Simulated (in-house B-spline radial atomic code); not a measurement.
# Cu: ionisation energy by several methods

Aim: the ionisation energy of Cu by several methods, each as the difference of two self-consistent energies (Cu and the next ion, [Ar] 3d10).

Method: scalar-relativistic (X2C), several functionals, spin-polarised; spherical all-electron atom at the radial basis limit. Code: in-house B-spline radial atomic code version 1.

## (1) Starting point

* element: copper (Z = 29)
* charge: 0
* electrons: 29
* configuration: [Ar] 3d10 4s1
* nucleus: Fermi, rms radius 3.882 fm

The outer shells:

[Ar] 3d10 4s1
```
[Ar] core
3d [↑↓][↑↓][↑↓][↑↓][↑↓]
4s [↑ ]
```

Where spins are not typed, each open shell is filled with up spins first.

## (2) OLYP

Settings of the run:

```ini
Z = 29
electrons = 29.0
configuration = [Ar] 3d10 4s1
hamiltonian = x2c
method = optx,lyp
spin_polarised = True
nucleus = fermi
rms_radius = 3.8823
mass_number = 63
atomic_mass = 62.929597119
speed_of_light = 137.035999084
```

## (3) TPSS

Changes to the settings of step 2:

```diff
@@ -4,3 +4,3 @@
 hamiltonian = x2c
-method = optx,lyp
+method = tpss,tpss
 spin_polarised = True
```

## (4) LC-ωPBE

Changes to the settings of step 3:

```diff
@@ -4,3 +4,3 @@
 hamiltonian = x2c
-method = tpss,tpss
+method = lc_wpbe
 spin_polarised = True
```

## (5) LDA (PW92)

Changes to the settings of step 4:

```diff
@@ -4,3 +4,3 @@
 hamiltonian = x2c
-method = lc_wpbe
+method = lda,pw
 spin_polarised = True
```

## (6) r2SCAN0

Changes to the settings of step 5:

```diff
@@ -4,3 +4,3 @@
 hamiltonian = x2c
-method = lda,pw
+method = r2scan0
 spin_polarised = True
```

## (7) exchange-only LDA

Changes to the settings of step 6:

```diff
@@ -4,3 +4,3 @@
 hamiltonian = x2c
-method = r2scan0
+method = lda,
 spin_polarised = True
```

## (8) B97-1

Changes to the settings of step 7:

```diff
@@ -4,3 +4,3 @@
 hamiltonian = x2c
-method = lda,
+method = b97_1
 spin_polarised = True
```

## (9) revTPSS

Changes to the settings of step 8:

```diff
@@ -4,3 +4,3 @@
 hamiltonian = x2c
-method = b97_1
+method = revtpss,revtpss
 spin_polarised = True
```

## (10) M06-L

Changes to the settings of step 9:

```diff
@@ -4,3 +4,3 @@
 hamiltonian = x2c
-method = revtpss,revtpss
+method = m06l
 spin_polarised = True
```

## (11) BP86

Changes to the settings of step 10:

```diff
@@ -4,3 +4,3 @@
 hamiltonian = x2c
-method = m06l
+method = b88,p86
 spin_polarised = True
```

The tabulated ionisation energy is 7.72638 ± 4e-06 eV (measured; NIST Atomic Spectra Database). What does each method give, and which comes nearest?

**Answer**, as computed:

| method | rung | total energy (hartree) | ΔSCF (eV) | −ε highest (eV) | ΔSCF less tabulated (eV) |
| --- | --- | --- | --- | --- | --- |
| LDA (PW92) | LDA | -1651.9674 | 8.622 | 5.176 (4s up) | +0.896 |
| exchange-only LDA | LDA | -1649.4218 | 7.800 | 3.943 (3d down) | +0.074 |
| OLYP | GGA | -1655.2922 | 7.982 | 4.655 (4s up) | +0.256 |
| BP86 | GGA | -1655.1181 | 8.540 | 5.050 (3d down) | +0.814 |
| TPSS | meta-GGA | -1654.8519 | 8.167 | 4.771 (3d down) | +0.441 |
| revTPSS | meta-GGA | -1654.3822 | 8.161 | 4.744 (3d down) | +0.435 |
| M06-L | meta-GGA | -1654.7424 | 7.876 | 4.781 (3d down) | +0.150 |
| r2SCAN0 | global hybrid | -1654.7293 | 7.940 | 5.806 (4s up) | +0.214 |
| B97-1 | global hybrid | -1654.7243 | 7.823 | 5.204 (4s up) | +0.097 |
| LC-ωPBE | range-separated hybrid | -1654.6300 | 7.828 | 7.779 (4s up) | +0.101 |

Tables give 7.72638 ± 4e-06 eV (measured; NIST Atomic Spectra Database) for the ionisation energy. exchange-only LDA misses by +0.074 eV, the least, and LDA (PW92) by +0.896 eV (12 %), the most. Mean absolute error by rung (exchange-only levels left out): LDA 0.90 eV, GGA 0.53 eV, meta-GGA 0.34 eV, global hybrid 0.16 eV, range-separated hybrid 0.10 eV. Relativistic terms that these runs lack can be as large as the gaps between close methods, so the nearest may be so by luck. ΔSCF removes a 4s electron, which is not the highest level in every run, so the two columns can refer to different electrons.

**Sources of the measured values.**

NIST Atomic Spectra Database reports: ionisation energy of Cu 7.72638 eV.

Timing: 10 timed runs behind this took 0.4 to 3.7 s of wall time each (median 0.65 s), on one thread (processor not recorded).
